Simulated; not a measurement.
# Mg2SiNi3: a trial structure relaxed, part 2 of 2

Aim: relax Mg2SiNi3 from this start, structure listed in a database for this formula (R-3m, No. 166), and see where it ends.

DFT PBE, scalar-relativistic, plane waves, PAW. The steps go on from the part before.

**4. Full relaxation**

Contents of input.yaml:

```yaml
crystal:
  lattice:
    - [2.5022340475, 1.4446655009, 3.6867742318]
    - [-2.5022340475, 1.4446655009, 3.6867742318]
    - [0.0, -2.8893310018, 3.6867742318]
  atoms:
    - { symbol: Mg, position: [0.1255330488, 0.1255330488, 0.1255330488] }
    - { symbol: Mg, position: [0.8744669512, 0.8744669512, 0.8744669512] }
    - { symbol: Si, position: [0.5, 0.5, 0.5] }
    - { symbol: Ni, position: [0.5, 0.5, 0.0] }
    - { symbol: Ni, position: [0.5, 0.0, 0.5] }
    - { symbol: Ni, position: [0.0, 0.5, 0.5] }
basis:
  ecutwfc: 420
kpoints:
  mp_grid: { grid: [12, 12, 12] }
hamiltonian:
  xc: pbe
scf:
  occupations: { method: gaussian, width: 0.1 }
output:
  forces: true
  stress: true
  eigenvalues: true
relax:
  adjacent_minimum: "off"
  f_tol: 0.01
  max_steps: 80
  cell: { stress_tol: 0.05 }
```

On the command line:

```bash
dft run input.yaml --threads 1 --pin off --max-ram 2560MiB --backend cpu --events-out ev --progress --plain --runs-dir out
```

Output, shortened:

```text
Warning: RAYON_NUM_THREADS=1 ignored (pool sized by the plan → 1); use --threads N
[...]
Pseudopotentials: kind: paw
Pseudopotential: Mg, paw, valence charge 10, recommended cutoff 420 eV (normal), Mg.paw
Pseudopotential: Si, paw, valence charge 4, recommended cutoff 420 eV (normal), Si.paw
Pseudopotential: Ni, paw, valence charge 18, recommended cutoff 420 eV (normal), Ni.paw
Functional definition: PBE
[...]
Crystal: 6 atoms, lattice volume = 79.964 Å³
Basis set: ecut = 420 eV, 1573 PW (Γ), exchange–correlation on 64×64×64 points (8 copies of the dense FFT grid, shifted against one another)
Bands: 47, of which v1, the nominal top of the filled ones, is band 39 counted from 1 (38 counted from 0)
Symmetry: 12 space group operations
Space group: R-3m (ITA 166), of the structure as read, at distance tolerance 4.3e-5 Å
k-points: 189 of 1728
[...]
        0.027511       0.000000       0.000000
        0.000000       0.027511      -0.000000
        0.000000      -0.000000       0.025244
  P = ⅓ Tr σ = 0.0268 GPa (0.268 kbar)
--- Band table (eV; the first three rows and the last of 189) ---
[...]
--- Relaxed structure (2 steps of the walk, 2 accepted, 1 SCFs on fresh bases) ---
  F+E_penalty+E_count = -22005.39270630 eV   max|allowed force component| = 9.045e-4 eV/Å   (the final SCF, on the basis selected at the relaxed cell)
  cell:  # Å, volume = 80.0021 Å³
    - [2.502852568240605, 1.4450226040156595, 3.686720622048896]
    - [-2.502852568240605, 1.4450226040156595, 3.686720622048896]
    - [-2.390383896051431e-34, -2.8900452080313195, 3.686720622048896]
  atoms:
    - { symbol: Mg, position: [0.12550145553234426, 0.12550145553234426, 0.12550145553234426] }
    - { symbol: Mg, position: [0.8744985444676557, 0.8744985444676557, 0.8744985444676557] }
    - { symbol: Si, position: [0.5000000000000001, 0.5000000000000001, 0.5] }
    - { symbol: Ni, position: [0.5, 0.5, 0.0] }
    - { symbol: Ni, position: [0.5, 0.0, 0.5] }
    - { symbol: Ni, position: [0.0, 0.5, 0.5] }
```

It took 2 min on 1 thread of Arm Neoverse V2, shared host; peak memory 0.73 GiB.

Step by step:

```
step  energy from step 1 (eV/cell)  largest force component (eV/Å)  pressure (GPa)  volume (Å³)
   1                        0.0000                          0.0033            0.09        79.96
   2                        0.0000                          0.0009            0.03        80.00
   3                        0.0000                          0.0009            0.03        80.00
```

Step 1 is the start. Step 3 repeats the geometry before it on a plane-wave basis chosen anew for that cell, so its energy need not be comparable with the rows above.

Lengths and angles in the start's conventional setting:

|  | before | after | change |
| --- | --- | --- | --- |
| a (Å) | 5.004 | 5.006 | 0.0 % |
| b (Å) | 5.004 | 5.006 | 0.0 % |
| c (Å) | 11.060 | 11.060 | 0.0 % |
| volume (Å³/atom) | 13.33 | 13.33 | 0.0 % |
| shortest distance (Å) | 2.342 | 2.342 | 0.0 % |
| space group (0.01 Å) | R-3m | R-3m | same |

Forces and stress were held to the start's 12 operations: a distortion of lower symmetry was not tested.

**5. Results**

This closing draws on all 2 parts. Changes of volume or cell count from the first structure of part 1.

Formation energies count from the elements, computed with the same settings in runs not shown here.

```
                          quantity                                                                        value
               cell (conventional)  a = 5.006 Å, b = 5.006 Å, c = 11.060 Å, α = 90.00°, β = 90.00°, γ = 120.00°
                       space group                                                               R-3m (No. 166)
                            volume                                                                13.33 Å³/atom
                   gap on the mesh                                                                 none (metal)
formation energy from the elements                                                               -0.469 eV/atom
```

The space group stayed R-3m, and from the first guess the volume went from 12.92 to 13.33 Å³/atom. With -0.47 eV/atom it lies under the elements, which doesn't yet make it stable against other compounds of them. A spin-polarised run here lost its starting moments, which speaks against magnetism, though one start doesn't rule it out.
